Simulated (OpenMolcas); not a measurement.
# H2 (hydrogen): a chain of runs

Wanted: a single-point energy (HF/cc-pVTZ), then the vertical excitations (CASSCF(2,3)/cc-pVTZ), then the excited states (CASPT2(2,3)/cc-pVTZ) of H2 (hydrogen). 

Program for the calculation: OpenMolcas 26.06.

**Experimental background.**

H₂ is two protons held by a single σ bond made of one electron pair, and its light nuclei make zero-point motion and isotopic mass matter in almost every measured energy. Coulomb explosion imaging of a supersonic jet gives an equilibrium distance of 1.34 a.u., from a Morse fit to the measured potential [9]. This is unusually short against the accepted value of about 1.4 a.u. and is a poor test of a calculated bond length.

The strength of the bond has been measured very precisely in D₂. Laser spectroscopy of a supersonic beam gives an adiabatic ionization energy of 124745.39374 ± 0.00003 cm⁻¹ between rovibrational ground levels, and a thermochemical cycle then gives D₀ = 36748.36228 ± 0.00003 cm⁻¹ for the centroid of the N = 0 level [5]. The static well depth of D₂ is greater than D₀ by the zero-point energy, roughly 0.19 eV. The static adiabatic ionization energy lies above the measured one by roughly 0.09 eV, because the ion is more weakly bound and has less zero-point energy.

Rotation of H₂ appears in the Raman spectrum of para-enriched gas at about 3 bar and room temperature, with lines at 355 (J = 0→2), 586 (1→3), 812 (2→4) and 1032 cm⁻¹ (3→5) [6]. High in the ground-state well, the v = 11 levels of H₂ with J = 1, 3, 4 and 5 lie at 32937.7554 ± 0.0016, 33186.4791 ± 0.0016, 33380.1025 ± 0.0033 and 33615.5371 ± 0.0018 cm⁻¹ above v = 0, J = 0; they were extracted from two-photon EF–X transitions using known EF level energies [7]. They test the anharmonic part of the potential, not a harmonic frequency.

Electronic excitation weakens the bond. In VUV absorption of D₂, the B state has its v = 0 and v = 1 levels (J = 0) at 90633.47 and 91575.79 cm⁻¹ above the ground level, each ± 0.03 cm⁻¹ [4], a much smaller vibrational spacing than in the ground state. The C ¹Πᵤ⁻ level with v = 0, J = 1 lies at 99424.672 ± 0.006 cm⁻¹, an earlier laser value quoted in [4]. The Q(1) line of the D–X (0,0) band of D₂ is at 113162.66 ± 0.06 cm⁻¹ [8].

Electron energy loss shows broader envelopes. Fits averaged over beam energies of 14–25 keV put the main excitation peak at 12.67 ± 0.02 eV in H₂ and 12.80 ± 0.04 eV in D₂, for gas at about 30 K [2]. A fit with three excitation peaks at 18.6 keV, on gas with 96 % D₂, gives 11.793 ± 0.020, 12.730 ± 0.005 and 14.875 ± 0.011 eV [3]. The two D₂ values near 12.8 eV are not the same quantity: the first is the only excitation peak in its fit, the second is one of three.

The closed shell interacts only weakly with rare gases. At room temperature, the second virial coefficient of the deuteron shielding of dilute D₂, after subtraction of an estimated bulk susceptibility term, is −0.55 ± 0.20 in He, 0.27 ± 0.09 in Ne and −3.78 ± 0.62 ppm mL/mol in Ar [1]. The Ne value is a small difference of two large terms and is opposite in sign to the calculated −0.38 ppm mL/mol, so its sign is not secure.

Sources

[1] "Weak intermolecular interactions in gas-phase NMR" (2011, arXiv:1107.5261)
[2] "Electron scattering on hydrogen and deuterium molecules at 14-25 keV by the "Troitsk nu-mass" experiment" (2016, arXiv:1603.04243)
[3] "Precision measurement of the electron energy-loss function in tritium and deuterium gas for the KATRIN experiment" (2021, arXiv:2105.06930)
[4] "VUV Fourier-transform absorption study of the Lyman and Werner bands in D2" (2012, arXiv:1204.3024)
[5] "Improved Ionization and Dissociation Energies of the Deuterium Molecule" (2022, arXiv:2202.00532)
[6] "Reconversion of Parahydrogen Gas in Surfactant-Coated Glass NMR Tubes" (2023, doi:10.3390/molecules28052329)
[7] "Precision measurements and test of molecular theory in highly excited vibrational states of H2 (v = 11)" (2016, doi:10.1007/s00340-016-6570-1)
[8] "VUV Spectroscopic Study of the D^1\Pi State of Molecular Deuterium" (2013, arXiv:1301.0415)
[9] "Determination of the He-He, Ne-Ne, Ar-Ar, and H$_{2}$ interaction potential by wave function imaging" (2018, arXiv:1802.02787)

This is context; the session makes no direct comparison.

## Step 1: The system as given

H2: 2 atoms, total charge 0, spin state singlet. SMILES: `[H][H]`. The shape is that of a PBE0-D4/def2-TZVP optimisation.

Bond lengths: H1–H2 0.746 Å.

## Step 2: A single-point energy at HF/cc-pVTZ (RICD fitting) (run 1)

step1.inp

```
&gateway
  coord
  2
  angstrom
  H        0.319300      -0.099200       0.165500
  H       -0.319300       0.099200      -0.165500
  basis
  cc-pVTZ
  group
  NoSym
  ricd

&seward

&scf
  prorbitals
  0
```

Run with:

```
$ export MOLCAS_MEM=1860
$ pymolcas step1.inp > step1.log
```

The log of the run, cut to the lines that bear on the results:

```text
--- Start Module: gateway ---
[...]
--- Stop Module: gateway /rc=_RC_ALL_IS_WELL_ ---
--- Start Module: seward ---
[...]
      Basis functions           28
--- Stop Module: seward /rc=_RC_ALL_IS_WELL_ ---
--- Start Module: scf ---
[...]
       Convergence after   7 Iterations
[...]
::    Total SCF energy                                 -1.1328938117
[...]
      Total spin, S                                     0.0000000000
[...]
      Total electronic charge=    2.000000
      Total            charge=   -0.000000
[...]
      Dipole Moment (debye):
      Origin of the operator (angstrom)=   -0.0000    0.0000   -0.0000
                   X= -4.9577E-12               Y=  1.5394E-12               Z= -2.5682E-12           Total=  5.7917E-12
      Quadrupole Moment (debye*angstrom):
[...]
--- Stop Module: scf /rc=_RC_ALL_IS_WELL_ ---
[...]
```

Wall time 1.7 s (1 thread of Arm Neoverse V1, shared host); peak memory 0.083 GiB.

## Step 3: The vertical excitations at CASSCF(2,3)/cc-pVTZ (RICD fitting, 3 states averaged) (run 2)

step2.input

```
&GATEWAY
  Coord
  2
  angstrom
  H        0.319300      -0.099200       0.165500
  H       -0.319300       0.099200      -0.165500
  Basis
  cc-pVTZ
  Group
  NoSym
  RICD

&SEWARD

&RASSCF
  FileOrb
  $CurrDir/step1.ScfOrb
  Spin
  1
  Nactel
  2 0 0
  Inactive
  0
  Ras2
  3
  CIRoot
  3 3 1
  OrbListing
  Nothing
  OrbAppear
  Compact
```

Run with:

```
$ export MOLCAS_MEM=1860
$ pymolcas step2.input > step2.log
```

The log of the run, cut to the lines that bear on the results:

```text
--- Start Module: gateway ---
[...]
--- Stop Module: gateway /rc=_RC_ALL_IS_WELL_ ---
--- Start Module: seward ---
[...]
      Basis functions           28
--- Stop Module: seward /rc=_RC_ALL_IS_WELL_ ---
--- Start Module: rasscf ---
[...]
      Number of active orbitals                  3
[...]
      Spin quantum number                      0.0
[...]
      Active orbitals                            3
[...]
      Number of CSFs                             6
[...]
      Number of root(s) required                 3
[...]
      Convergence after  7 iterations
[...]
      printout of CI-coefficients larger than  0.05 for root  1
      energy=      -1.133527
      conf/sym  111     Coeff  Weight
             1  200   0.97240 0.94557
             3  u0d   0.23007 0.05293
[...]
      Natural orbitals and occupation numbers for root  1
      sym 1:   1.993773   0.002358   0.003869
      Natural orbitals and occupation numbers for root  2
      sym 1:   1.000000   1.000000   0.000000
      Natural orbitals and occupation numbers for root  3
      sym 1:   1.295925   0.003003   0.701071
      ************************************************************************************************************************
      *                                                    Final results                                                     *
[...]
::    RASSCF root number  1 Total energy:     -1.13352711
::    RASSCF root number  2 Total energy:     -0.66333093
::    RASSCF root number  3 Total energy:     -0.51706058
[...]
      Total electronic charge=    2.000000
      Total            charge=   -0.000000
[...]
      Dipole Moment (debye):
      Origin of the operator (angstrom)=   -0.0000    0.0000   -0.0000
                   X= -6.1686E-13               Y=  1.9181E-13               Z= -3.1928E-13           Total=  7.2059E-13
      Quadrupole Moment (debye*angstrom):
[...]
--- Stop Module: rasscf /rc=_RC_ALL_IS_WELL_ ---
[...]
```

Wall time 2.2 s (1 thread of Arm Neoverse V1, shared host); peak memory 0.083 GiB.

The roots found:

| excited state | energy (eV) |
| --- | --- |
| 1 | 12.795 |
| 2 | 16.775 |

## Step 4: The excited states at CASPT2(2,3)/cc-pVTZ (RICD fitting, ipea shift 0.25 Eh, pt2 variant MS, 3 states averaged) (run 3)

step3.input

```
>>> EXPORT MOLCAS_PRINT=2

&GATEWAY
 Coord
 2
 angstrom
 H        0.319300      -0.099200       0.165500
 H       -0.319300       0.099200      -0.165500
 Basis=cc-pVTZ
 Group=NoSym
 RICD

&SEWARD

&RASSCF
 FileOrb=$CurrDir/step2.RasOrb
 Spin=1
 Nactel=2 0 0
 Inactive=0
 Ras2=3
 CIRoot=3 3 1
 OrbListing=Nothing
 OrbAppear=Compact

&CASPT2
 Multistate=all
 Imaginary=0.2

&RASSI
 NrOfJobIphs=1 all
 IphNames
 JOBMIX
 EJob
```

Run with:

```
$ export MOLCAS_MEM=1860
$ pymolcas step3.input > step3.log
```

The log of the run, cut to the lines that bear on the results:

```text
--- Start Module: gateway ---
[...]
--- Stop Module: gateway /rc=_RC_ALL_IS_WELL_ ---
[...]
      Basis functions           28
[...]
      Number of active orbitals                  3
[...]
      Spin quantum number                      0.0
[...]
      Active orbitals                            3
[...]
      Number of CSFs                             6
[...]
      Number of root(s) required                 3
[...]
      Convergence after  4 iterations
[...]
      printout of CI-coefficients larger than  0.05 for root  1
      energy=      -1.133527
      conf/sym  111     Coeff  Weight
             1  200   0.97240 0.94557
             3  u0d   0.23007 0.05293
[...]
      Natural orbitals and occupation numbers for root  1
      sym 1:   1.993773   0.002358   0.003869
      Natural orbitals and occupation numbers for root  2
      sym 1:   1.000000   1.000000   0.000000
      Natural orbitals and occupation numbers for root  3
      sym 1:   1.295926   0.003003   0.701071
      ************************************************************************************************************************
      *                                                    Final results                                                     *
[...]
::    RASSCF root number  1 Total energy:     -1.13352708
::    RASSCF root number  2 Total energy:     -0.66333099
[...]
      Total electronic charge=    2.000000
      Total            charge=   -0.000000
[...]
      Dipole Moment (debye):
      Origin of the operator (angstrom)=   -0.0000    0.0000   -0.0000
                   X= -5.9341E-13               Y=  1.8746E-13               Z= -3.0849E-13           Total=  6.9458E-13
      Quadrupole Moment (debye*angstrom):
[...]
--- Start Module: caspt2 ---
[...]
::    MS-CASPT2 Root  3     Total energy:     -0.53125502
[...]
--- Stop Module: caspt2 /rc=_RC_ALL_IS_WELL_ ---
--- Start Module: rassi ---
[...]
::    RASSI State    1     Total energy:      -1.16464164653420
::    RASSI State    2     Total energy:      -0.67673771009798
::    RASSI State    3     Total energy:      -0.53125502451004
[...]
  SPIN-FREE ENERGIES:
  (Shifted by EMIN (a.u.) =         -1.1646416465)
 SF State       Relative EMIN(au)   Rel lowest level(eV)    D:o, cm**(-1)
     1             0.0000000000        0.0000000000              0.0000
     2             0.4879039364       13.2765424653         107082.5366
     3             0.6333866220       17.2353280149         139012.2954
[...]
```

Run time: 2.4 s. Hardware: 1 thread of Arm Neoverse V1, shared host; peak memory 0.083 GiB.

The roots found:

| excited state | energy (eV) | strength |
| --- | --- | --- |
| 1 | 13.277 | 0.4870 |
| 2 | 17.235 | 0.0000 |

## Step 5: What came out

```
                                                                     quantity        value
                                              run 1, HF/cc-pVTZ: total energy  -1.13289 Eh
                                             run 1, HF/cc-pVTZ: dipole moment       0.00 D
                                               run 1, HF/cc-pVTZ: HOMO energy    -16.13 eV
                                               run 1, HF/cc-pVTZ: LUMO energy      4.53 eV
                                             run 1, HF/cc-pVTZ: HOMO–LUMO gap     20.66 eV
                  run 2, CASSCF(2,3)/cc-pVTZ: energy of the lowest of 3 roots  -1.13353 Eh
                   run 2, CASSCF(2,3)/cc-pVTZ: dipole moment (CASSCF density)       0.00 D
run 2, CASSCF(2,3)/cc-pVTZ: lowest excitation energy within this active space     12.79 eV
                  run 3, CASPT2(2,3)/cc-pVTZ: energy of the lowest of 3 roots  -1.16464 Eh
                   run 3, CASPT2(2,3)/cc-pVTZ: dipole moment (CASSCF density)       0.00 D
run 3, CASPT2(2,3)/cc-pVTZ: lowest excitation energy within this active space     13.28 eV
```

What this shows: The basis has no diffuse functions, so Rydberg states are missing or pushed up, and the true lowest state may lie lower. The brightest of the 2 transitions from the ground state lies at 13.28 eV (93 nm, f = 0.487).
